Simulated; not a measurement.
# MoS2: a γ-surface

The task, for MoS2: map the stacking-fault energy over a (0 0 -1) plane.

Program: an electronic-structure code. Level of theory: DFT PBE+D3(BJ), scalar-relativistic, plane waves, PAW. These are calculated values, not measurements.

3 further runs of the same task are left out: 3 set aside as unsound or not needed. Runs told in other sessions of the task aren't counted.

### 1 Starting point

The structure is trigonal, space group R3m (No. 160). Conventional cell: a = 3.153 Å, b = 3.153 Å, c = 17.990 Å, α = 90.00°, β = 90.00°, γ = 120.00°. Mo (site symmetry 3m) is surrounded by 6 S at 2.40 Å. S (site symmetry 3m) has 3 Mo at 2.40 Å in its first shell of neighbours.

Coordinates:

```xyz
9
Lattice="-1.5765 -2.7305 0.0000 1.5765 -2.7305 0.0000 0.0000 0.0000 17.9896" Properties=species:S:1:pos:R:3 pbc="T T T"
Mo    0.0000   -5.4611    0.0003
Mo    0.0000   -1.8204    5.9968
Mo    0.0000   -3.6407   11.9934
S     0.0000   -5.4611   13.5562
S     0.0000   -1.8204    1.5632
S     0.0000   -3.6407    7.5597
S     0.0000   -5.4611   10.4290
S     0.0000   -1.8204   16.4255
S     0.0000   -3.6407    4.4325
```

It is built from the cell relaxed beforehand with the same method (17.21 Å³/atom).

### 2 Zero of energy

The cell is repeated 3 times, 9 atoms in all. The reference gives a free energy of -20292.1514 eV, pressure 0.01 GPa, largest force 0.001 eV/Å and gap on the mesh 0.79 eV. It was computed beforehand with the settings of the runs below.

### 3 Setting up a γ-surface

The cut lies on the cell's a–b face, a (0 0 -1) plane of area 8.61 Å², between layers 1.57 Å apart (S below, Mo above); the cell is 18.0 Å thick. The cut runs through bonds; the cell's widest gap between layers lies elsewhere, and sliding there would cost far less. Vector c is tilted by p·a + q·b with the atoms' Cartesian places fixed: one unrelaxed fault per cell.

### 4 Point p = 0.000, q = 0.333

input.yaml reads:

```yaml
crystal:
  lattice:
    - [-1.5764743774, -2.7305337185, 0.0]
    - [1.5764743774, -2.7305337185, 0.0]
    - [0.5254914591, -0.9101779062, 17.9896049492]
  atoms:
    - { symbol: Mo, position: [1.0, 0.7632942428, 0.7101172715] }
    - { symbol: Mo, position: [0.3333333333, 0.3188497984, 0.0434506048] }
    - { symbol: Mo, position: [0.6666666667, 0.5410720206, 0.3767839382] }
    - { symbol: S, position: [1.0, 0.8454469579, 0.4636591264] }
    - { symbol: S, position: [0.3333333333, 0.0676691801, 0.7969924598] }
    - { symbol: S, position: [0.6666666667, 0.6232247356, 0.1303257931] }
    - { symbol: S, position: [1.0, 0.9033921326, 0.2898236021] }
    - { symbol: S, position: [0.3333333333, 0.1256143549, 0.6231569354] }
    - { symbol: S, position: [0.6666666667, 0.3478365771, 0.9564902687] }
basis:
  ecutwfc: 420
kpoints:
  mp_grid: { grid: [10, 10, 2] }
hamiltonian:
  xc: pbe
  dispersion: d3bj
scf:
  occupations: { method: gaussian, width: 0.05 }
output:
  forces: true
  stress: true
  eigenvalues: true
```

The run is started by

```console
> dft run input.yaml --threads 2 --pin off --max-ram 5120MiB --backend cpu --events-out ev --progress --plain --runs-dir out
```

Log (excerpt; [...] marks lines left out):

```text
Warning: RAYON_NUM_THREADS=2 ignored (pool sized by the plan → 2); use --threads N
[...]
Pseudopotentials: kind: paw
Pseudopotential: Mo, paw, valence charge 14, recommended cutoff 420 eV (normal), Mo.paw
Pseudopotential: S, paw, valence charge 6, recommended cutoff 420 eV (normal), S.paw
Functional definition: PBE
[...]
Crystal: 9 atoms, lattice volume = 154.877 Å³
Basis set: ecut = 420 eV, 2995 PW (Γ), exchange–correlation on 48×48×250 points (8 copies of the dense FFT grid, shifted against one another)
Bands: 48, of which v1, the nominal top of the filled ones, is band 39 counted from 1 (38 counted from 0)
Symmetry: 1 space group operations
Space group: P1 (ITA 1), of the structure as read, at distance tolerance 5.4e-5 Å
[...]
Entropy (-TS):   -0.000635 eV (-0.071 meV/atom)
Fermi energy:    11.963334 eV
[...]
--- Forces (eV/Å), atoms counted from 1 ---
  atom   1  Mo     0.00386225    -0.00704726     0.01791250
  atom   2  Mo     2.53293711     5.45951874    10.45079599
  atom   3  Mo    -0.00276813     0.00462465     0.00785838
  atom   4  S      0.00050247     0.00008353    -0.00619807
  atom   5  S     -0.01274600    -0.01074661     0.02500693
  atom   6  S      0.68993603     0.69843125     0.07729450
  atom   7  S      0.00485832     0.00485897    -0.02196653
  atom   8  S      0.00400427    -0.00226756    -0.01293503
[...]
--- Stress (GPa, compression-positive) ---
        4.898117       3.795287       6.338263
        3.795288       5.179003      11.240564
        6.338264      11.240564      16.974632
  P = ⅓ Tr σ = 9.0173 GPa (90.173 kbar)
--- Band table (eV; the first three rows and the last of 104) ---
[...]
```

It took 13 s on 2 threads of Intel Xeon 6975P-C (Granite Rapids), shared host; peak memory 0.81 GiB.

### 5 A further run, with the input changed

Edit input.yaml of step 4 so:

```diff
@@ -24,5 +24,7 @@
   occupations: { method: gaussian, width: 0.05 }
+  convergence: { dr2_threshold: 1.0e-14 }
+  max_iter: 80
 output:
   forces: true
+  eigenvalues: true
   stress: true
-  eigenvalues: true
```

The run is started by

```console
> dft run input.yaml --threads 2 --pin off --max-ram 5120MiB --backend cpu --events-out ev --progress --plain --runs-dir out
```

Log (excerpt; [...] marks lines left out):

```text
Warning: RAYON_NUM_THREADS=2 ignored (pool sized by the plan → 2); use --threads N
[...]
[... 4 set-up lines as earlier in the session ...]
[...]
Crystal: 9 atoms, lattice volume = 154.877 Å³
[...]
  atom   5  S     -0.01274535    -0.01074779     0.02498489
  atom   6  S      0.68994242     0.69843378     0.07727961
  atom   7  S      0.00485794     0.00485861    -0.02201715
  atom   8  S      0.00400404    -0.00226748    -0.01288541
[...]
--- Stress (GPa, compression-positive) ---
        4.898130       3.795292       6.338268
        3.795292       5.179018      11.240599
        6.338268      11.240599      16.974704
  P = ⅓ Tr σ = 9.0173 GPa (90.173 kbar)
--- Band table (eV; the first three rows and the last of 104) ---
[...]
```

It took 18 s on 2 threads of Intel Xeon 6975P-C (Granite Rapids), shared host; peak memory 0.82 GiB.

### 6 Checking the result

The run converged and reported no error. That alone doesn't make the input a sound one.

The suspect setting: scf.convergence.dr2_threshold is 1.0e-14. What could go wrong: threshold needlessly tight. No harm here: the energy lies within 1 meV an atom of the sound run's.

The way back: delete scf.convergence.dr2_threshold (the default then holds).

| run | ending | energy change | pressure (GPa) | gap (eV) | force (eV/Å) | cycles | time |
| --- | --- | --- | --- | --- | --- | --- | --- |
| step 4 | converged | 0 | 9.0 | 0.07 | 12.62 | 8 | 13 s |
| altered | converged | 0.0 meV/atom | 9.0 | 0.07 | 12.62 | 14 | 18 s |

With the changed convergence setting the energy agrees within 0.5 meV/atom. Cost: 14 SCF cycles against 8, 18 s against 13 s.

### 7 p = 0.333, q = 0.333

input.yaml reads:

```yaml
crystal:
  lattice:
    - [-1.5764743774, -2.7305337185, 0.0]
    - [1.5764743774, -2.7305337185, 0.0]
    - [0.0, -1.8203558124, 17.9896049492]
  atoms:
    - { symbol: Mo, position: [0.7632942428, 0.7632942428, 0.7101172715] }
    - { symbol: Mo, position: [0.3188497984, 0.3188497984, 0.0434506048] }
    - { symbol: Mo, position: [0.5410720206, 0.5410720206, 0.3767839382] }
    - { symbol: S, position: [0.8454469579, 0.8454469579, 0.4636591264] }
    - { symbol: S, position: [0.0676691801, 0.0676691801, 0.7969924598] }
    - { symbol: S, position: [0.6232247356, 0.6232247356, 0.1303257931] }
    - { symbol: S, position: [0.9033921326, 0.9033921326, 0.2898236021] }
    - { symbol: S, position: [0.1256143549, 0.1256143549, 0.6231569354] }
    - { symbol: S, position: [0.3478365771, 0.3478365771, 0.9564902687] }
basis:
  ecutwfc: 420
kpoints:
  mp_grid: { grid: [10, 10, 2] }
hamiltonian:
  xc: pbe
  dispersion: d3bj
scf:
  occupations: { method: gaussian, width: 0.05 }
output:
  forces: true
  stress: true
  eigenvalues: true
```

The run is started by

```console
> dft run input.yaml --threads 2 --pin off --max-ram 5120MiB --backend cpu --events-out ev --progress --plain --runs-dir out
```

Log (excerpt; [...] marks lines left out):

```text
Warning: crystal.symmetry: narrowed to the stabiliser of the k-point mesh — unitary ops 6 → 2; excluded 4 operations that carry a point of the 10×10×2 mesh (shift [0, 0, 0]) off the mesh (the run samples exactly the mesh kpoints.mp_grid names, as under crystal.symmetry.detect: false, and [...]
Warning: RAYON_NUM_THREADS=2 ignored (pool sized by the plan → 2); use --threads N
[...]
[... 3 set-up lines as earlier in the session ...]
[...]
  atom   2  Mo     0.00000000     0.00000274    47.53270340
  atom   3  Mo     0.00000000     0.00000130     0.03798740
  atom   4  S      0.00000000     0.00001342    -0.02072796
  atom   5  S      0.00000000     0.00000545     0.10206065
  atom   6  S      0.00000000     0.00000723     0.96189648
  atom   7  S      0.00000000     0.00000010    -0.03324894
  atom   8  S      0.00000000    -0.00001889    -0.02783134
[...]
--- Stress (GPa, compression-positive) ---
        3.034970       0.000000       0.000000
        0.000000       3.034799      -0.000002
        0.000000      -0.000002      79.869521
  P = ⅓ Tr σ = 28.6464 GPa (286.464 kbar)
--- Band table (eV; the first three rows and the last of 62) ---
[...]
```

Wall time 8.4 s (2 threads of Intel Xeon 6975P-C (Granite Rapids), shared host); peak memory 0.63 GiB.

### 8 Changed: occupations.width 0.005

Edit input.yaml of step 7 so:

```diff
@@ -23,6 +23,6 @@
 scf:
-  occupations: { method: gaussian, width: 0.05 }
+  occupations: { method: gaussian, width: 0.005 }
 output:
   forces: true
+  eigenvalues: true
   stress: true
-  eigenvalues: true
```

The run is started by

```console
> dft run input.yaml --threads 2 --pin off --max-ram 5120MiB --backend cpu --events-out ev --progress --plain --runs-dir out
```

Log:

```text
Warning: crystal.symmetry: narrowed to the stabiliser of the k-point mesh — unitary ops 6 → 2; excluded 4 operations that carry a point of the 10×10×2 mesh (shift [0, 0, 0]) off the mesh (the run samples exactly the mesh kpoints.mp_grid names, as under crystal.symmetry.detect: false, and its converged state has the mesh's symmetry, not the crystal's; ε∞, the Born charges and the force constants of a linear response (`dielectric:` by the response, `phonons.method: dfpt`) are averaged over those of the crystal's operations that the state keeps within a tolerance, where `mesh_tensors`, `unaveraged_element` or `gamma_mean_max_change_ev_ang2` stands beside them; a row that `dielectric.field_direction` solves alone is averaged likewise, with nothing beside; a Γ-centred mesh of equal divisions is mapped onto itself by every operation and keeps the whole group, as does a half-shifted one under kpoints.further_shifts: images)
Warning: RAYON_NUM_THREADS=2 ignored (pool sized by the plan → 2); use --threads N
Engine: dft, x86_64-unknown-linux-gnu
[... 4 set-up lines as earlier in the session ...]
  parameter kappa = 0.804
  parameter beta = 0.06672455060314922
  exchange = pbe_x(kappa = kappa, mu = beta*pi^2/3)
  correlation = pbe_c(beta = beta)
Crystal: 9 atoms, lattice volume = 154.877 Å³
Basis set: ecut = 420 eV, 2989 PW (Γ), exchange–correlation on 48×48×250 points (8 copies of the dense FFT grid, shifted against one another)
Bands: 48, of which v1, the nominal top of the filled ones, is band 39 counted from 1 (38 counted from 0)
Symmetry: 2 space group operations
k-points: 62 of 200 (time reversal used)
Non-local potential: Mo, projectors of the file, l = 0: 3, l = 1: 2, l = 2: 2, l = 3: 1
Non-local potential: S, projectors of the file, l = 0: 2, l = 1: 2, l = 2: 2
PAW form: soft (Blöchl's): semilocal exchange-correlation on the pseudo side does not see the compensation charge
PAW one-centre angular grid: Mo, 590 points (default); XC on 64 Gauss nodes
PAW one-centre angular grid: S, 110 points (default); XC on 64 Gauss nodes
Initial density: superposition of atomic densities (neutral atoms: chi_scale 0, normalization atom), corrected by the library's trained network
Initial wavefunctions: pseudopotential atomic-orbital guess
Functional: x = pbe(κ = 0.804, μ = 0.2195149727645171), c = pbe(β = 0.06672455060314922)
SCF iter   1: F=—  HF=-20280.508804 eV  |F-HF|=—  |Δ(HF+E_count)|=         —  Δρ=1.53e-2  dr2=2.42e0  ethr=1.77e-3  ⟨swp⟩=6.8  Hψ=12881  notcnv=0
preconditioner: auto → Resta (q_TF=auto, 2.434 Å⁻¹)  ε∞=8.8  [insulator: Δε(μ)=0.160 eV  Ē_g=7.852 eV  σ=0.005 eV  W_gap=1.00  n_scr=36 (ndim 8)  ℏωp=21.9 eV  f_vac=0.008  D(μ)=0.00/eV (n_scr^D=0)  ε∞_Penn≈8.8]
SCF iter   2: F=—  HF=-20280.356725 eV  |F-HF|=—  |Δ(HF+E_count)|=   1.52e-1  Δρ=6.89e-3  dr2=5.47e-1  ethr=1.77e-3  ⟨swp⟩=2.1  Hψ=3689  notcnv=0  defer=96
SCF iter   3: F=—  HF=-20280.312603 eV  |F-HF|=—  |Δ(HF+E_count)|=   4.41e-2  Δρ=1.67e-3  dr2=4.32e-2  ethr=7.01e-4  ⟨swp⟩=2.5  Hψ=4035  notcnv=0  defer=139
SCF iter   4: F=—  HF=-20280.306063 eV  |F-HF|=—  |Δ(HF+E_count)|=   6.54e-3  Δρ=5.25e-4  dr2=2.04e-3  ethr=5.53e-5  ⟨swp⟩=2.7  Hψ=3972  notcnv=0  defer=146
automatic band count: iteration 4 solves 47 bands in place of 48: the levels show a gap, and the empty bands left out lie too high to hold charge; the band table lists the bands solved (type scf.n_extra_bands for more)
SCF iter   5: F=—  HF=-20280.305678 eV  |F-HF|=—  |Δ(HF+E_count)|=   3.85e-4  Δρ=1.71e-4  dr2=1.12e-4  ethr=2.62e-6  ⟨swp⟩=2.8  Hψ=4467  notcnv=0  defer=157
SCF iter   6: F=—  HF=-20280.305679 eV  |F-HF|=—  |Δ(HF+E_count)|=   8.56e-7  Δρ=4.52e-5  dr2=4.19e-6  ethr=1.43e-7  ⟨swp⟩=2.0  Hψ=4119  notcnv=0  defer=157
SCF iter   7: F=—  HF=-20280.305444 eV  |F-HF|=—  |Δ(HF+E_count)|=   2.35e-4  Δρ=1.02e-5  dr2=2.01e-7  ethr=5.38e-9  ⟨swp⟩=2.0  Hψ=4447  notcnv=0  defer=96
automatic band count: iteration 7 solves 46 bands in place of 47: the levels show a gap, and the empty bands left out lie too high to hold charge; the band table lists the bands solved (type scf.n_extra_bands for more)
SCF iter   8: F=-20280.305445 eV  HF=-20280.305445 eV  |F-HF|=5.66e-9  |Δ(HF+E_count)|=   1.75e-7  Δρ=2.70e-6  dr2=1.81e-8  ethr=1.28e-10  ⟨swp⟩=10.0  Hψ=11777  notcnv=0
SCF 1 converged in 8 iterations: F = -20280.305445 eV  dr2 = 1.81e-8
SCF converged after 8 iterations
Free energy (F): -20280.305445 eV
Harris-Foulkes:  -20280.305445 eV  (|F-HF|=5.66e-9)
Internal energy: -20280.305445 eV  (E = F + TS)
E sigma→0 (E₀):  -20280.305445 eV
Fermi energy:    11.996976 eV
--- Per-component energies (eV) ---
  E_band       = -426.781908
  E_kinetic    = 2002.028045
  E_local      = -5747.872504  (includes V_loc(G=0)·N_el)
  E_nonlocal   = 609.966277
  E_hartree    = 2200.773253
  E_xc         = -1142.851891
  E_vxc        = -1224.476055  (∫ρ·V_xc dr)
  E_paw        = -13210.872540  (= ΣΔE_a)
  E_vpaw       = -467.973847  (= ΣTr[D̂ρ^β])
  E_aug_tail   = 0.000118  (compensation charges beyond the density's cutoff)
  E_ewald      = -4987.500941
  E_disp       = -3.975262  (pairwise vdW)
  E_smearing   = -0.000000  (= −TS)
  E_closure    = 0.000000  (closes the sum)
  Σ components = -20280.305445   (vs F -20280.305445, Δ=0.00e0)
--- Forces (eV/Å), atoms counted from 1 ---
  atom   1  Mo     0.00000000     0.00000829    -0.00803512
  atom   2  Mo     0.00000000     0.00000278    47.53270824
  atom   3  Mo     0.00000000     0.00000130     0.03800821
  atom   4  S      0.00000000     0.00001341    -0.02073251
  atom   5  S      0.00000000     0.00000547     0.10206583
  atom   6  S      0.00000000     0.00000726     0.96189410
  atom   7  S      0.00000000     0.00000012    -0.03325548
  atom   8  S      0.00000000    -0.00001890    -0.02782990
  atom   9  S      0.00000000    -0.00001935   -48.54482735
  max |Σ_I F_I| component: 3.97e-6 eV/Å
--- Stress (GPa, compression-positive) ---
        3.034953       0.000000       0.000000
        0.000000       3.034782      -0.000002
        0.000000      -0.000002      79.869565
  P = ⅓ Tr σ = 28.6464 GPa (286.464 kbar)
--- Band table (eV; the first three rows and the last of 62) ---
  k-point 0: bands = ["-50.2108", "-49.8537", "-49.7383", "-25.8006", "-24.3758", "-24.1298", "-24.1298", "-24.0170", "-23.7720", "-23.7720", "-23.2160", "-23.2160", "-3.7076", "-3.2806", "-3.0097", "-2.3310", "-1.9820", "-1.4944", "4.5615", "5.1670", "5.7904", "6.8537", "6.8537", "7.2389", "7.9954", "7.9954", "8.3621", "8.3621", "8.8938", "9.1197", "9.1197", "9.1548", "9.4788", "9.4788", "9.5120", "9.5120", "10.8126", "11.1568", "11.8043", "13.0725", "13.0725", "13.4085", "13.4085", "13.6183", "13.6183", "13.8108"]
  k-point 1: bands = ["-50.2108", "-49.8537", "-49.7383", "-25.8006", "-24.3758", "-24.1298", "-24.1298", "-24.0171", "-23.7720", "-23.7720", "-23.2160", "-23.2160", "-3.7031", "-3.3155", "-2.9438", "-2.4247", "-1.8920", "-1.5266", "4.5861", "5.1588", "5.7147", "6.8537", "6.8537", "7.5334", "7.9954", "7.9954", "8.2183", "8.3621", "8.3621", "9.1197", "9.1197", "9.4788", "9.4788", "9.5120", "9.5120", "10.0984", "10.1082", "11.3987", "11.7633", "13.0727", "13.0727", "13.4082", "13.4082", "13.6191", "13.6191", "13.8088"]
  k-point 2: bands = ["-50.2067", "-49.8497", "-49.7345", "-25.7943", "-24.3678", "-24.1700", "-24.1389", "-24.0091", "-23.8123", "-23.7811", "-23.2544", "-23.2249", "-3.5547", "-3.1299", "-2.8742", "-2.2575", "-1.9103", "-1.4281", "4.7325", "5.3183", "5.9091", "6.5437", "6.7637", "7.1940", "7.6629", "8.0293", "8.1528", "8.4671", "8.5198", "8.6609", "8.8824", "9.1700", "9.2499", "9.4663", "9.6313", "9.7418", "10.7070", "11.0931", "11.7271", "12.7454", "12.9956", "13.2868", "13.3686", "13.4605", "13.6537", "13.6625"]
  k-point 61: bands = ["-50.1682", "-49.8112", "-49.6985", "-25.7332", "-24.5395", "-24.2919", "-24.2244", "-24.1814", "-23.9333", "-23.8666", "-23.6079", "-23.3086", "-1.7058", "-1.5407", "-1.3001", "-1.1708", "-1.0858", "-0.6009", "3.7091", "4.6443", "5.0209", "5.5580", "5.9305", "5.9951", "6.0078", "6.3700", "6.7967", "7.1606", "7.4018", "7.7740", "8.2537", "8.8779", "9.0555", "9.6240", "9.9242", "10.0017", "10.2431", "10.3821", "10.8288", "12.9508", "13.1471", "13.3152", "13.4419", "13.6501", "13.8415", "14.6634"]
```

Run time: 8.6 s. Hardware: 2 threads of Intel Xeon 6975P-C (Granite Rapids), shared host; peak memory 0.66 GiB.

| run | ending | energy change | pressure (GPa) | gap (eV) | force (eV/Å) | cycles | time |
| --- | --- | --- | --- | --- | --- | --- | --- |
| step 7 | converged | 0 | 28.6 | 0.39 | 48.54 | 8 | 8.4 s |
| variant | converged | 0.0 meV/atom (σ→0) | 28.6 | 0.39 | 48.54 | 8 | 8.6 s |

The changed input (smearing) leaves the energy the same to the digits printed.

### 9 Point p = 0.667, q = 0.667

input.yaml reads:

```yaml
crystal:
  lattice:
    - [-1.5764743774, -2.7305337185, 0.0]
    - [1.5764743774, -2.7305337185, 0.0]
    - [0.0, -3.6407116247, 17.9896049492]
  atoms:
    - { symbol: Mo, position: [0.5265884857, 0.5265884857, 0.7101172715] }
    - { symbol: Mo, position: [0.3043662634, 0.3043662634, 0.0434506048] }
    - { symbol: Mo, position: [0.4154773746, 0.4154773746, 0.3767839382] }
    - { symbol: S, position: [0.6908939157, 0.6908939157, 0.4636591264] }
    - { symbol: S, position: [-0.1979949732, -0.1979949732, 0.7969924598] }
    - { symbol: S, position: [0.5797828046, 0.5797828046, 0.1303257931] }
    - { symbol: S, position: [0.8067842653, 0.8067842653, 0.2898236021] }
    - { symbol: S, position: [-0.0821046236, -0.0821046236, 0.6231569354] }
    - { symbol: S, position: [0.0290064875, 0.0290064875, 0.9564902687] }
basis:
  ecutwfc: 420
kpoints:
  mp_grid: { grid: [10, 10, 2] }
hamiltonian:
  xc: pbe
  dispersion: d3bj
scf:
  occupations: { method: gaussian, width: 0.05 }
output:
  forces: true
  stress: true
  eigenvalues: true
```

The run is started by

```console
> dft run input.yaml --threads 2 --pin off --max-ram 5120MiB --backend cpu --events-out ev --progress --plain --runs-dir out
```

Log (excerpt; [...] marks lines left out):

```text
Warning: crystal.symmetry: narrowed to the stabiliser of the k-point mesh — unitary ops 6 → 2; excluded 4 operations that carry a point of the 10×10×2 mesh (shift [0, 0, 0]) off the mesh (the run samples exactly the mesh kpoints.mp_grid names, as under crystal.symmetry.detect: false, and [...]
Warning: RAYON_NUM_THREADS=2 ignored (pool sized by the plan → 2); use --threads N
[...]
[... 3 set-up lines as earlier in the session ...]
[...]
  atom   2  Mo     0.00000000     0.00001796    -0.05448134
  atom   3  Mo    -0.00000000    -0.00000082    -0.01089523
  atom   4  S     -0.00000000     0.00012696     0.00424651
  atom   5  S     -0.00000000     0.00006096    -0.01146400
  atom   6  S     -0.00000000     0.00012017     0.46518445
  atom   7  S     -0.00000000    -0.00008250    -0.03389056
  atom   8  S     -0.00000000    -0.00010780    -0.01231979
[...]
--- Stress (GPa, compression-positive) ---
        0.752758      -0.000000      -0.000000
       -0.000000       0.752134       0.000114
       -0.000000       0.000114       1.137876
  P = ⅓ Tr σ = 0.8809 GPa (8.809 kbar)
--- Band table (eV; the first three rows and the last of 62) ---
[...]
```

Wall time 8.7 s (2 threads of Intel Xeon 6975P-C (Granite Rapids), shared host); peak memory 0.66 GiB.

(Part 1 of 3 ends here.)
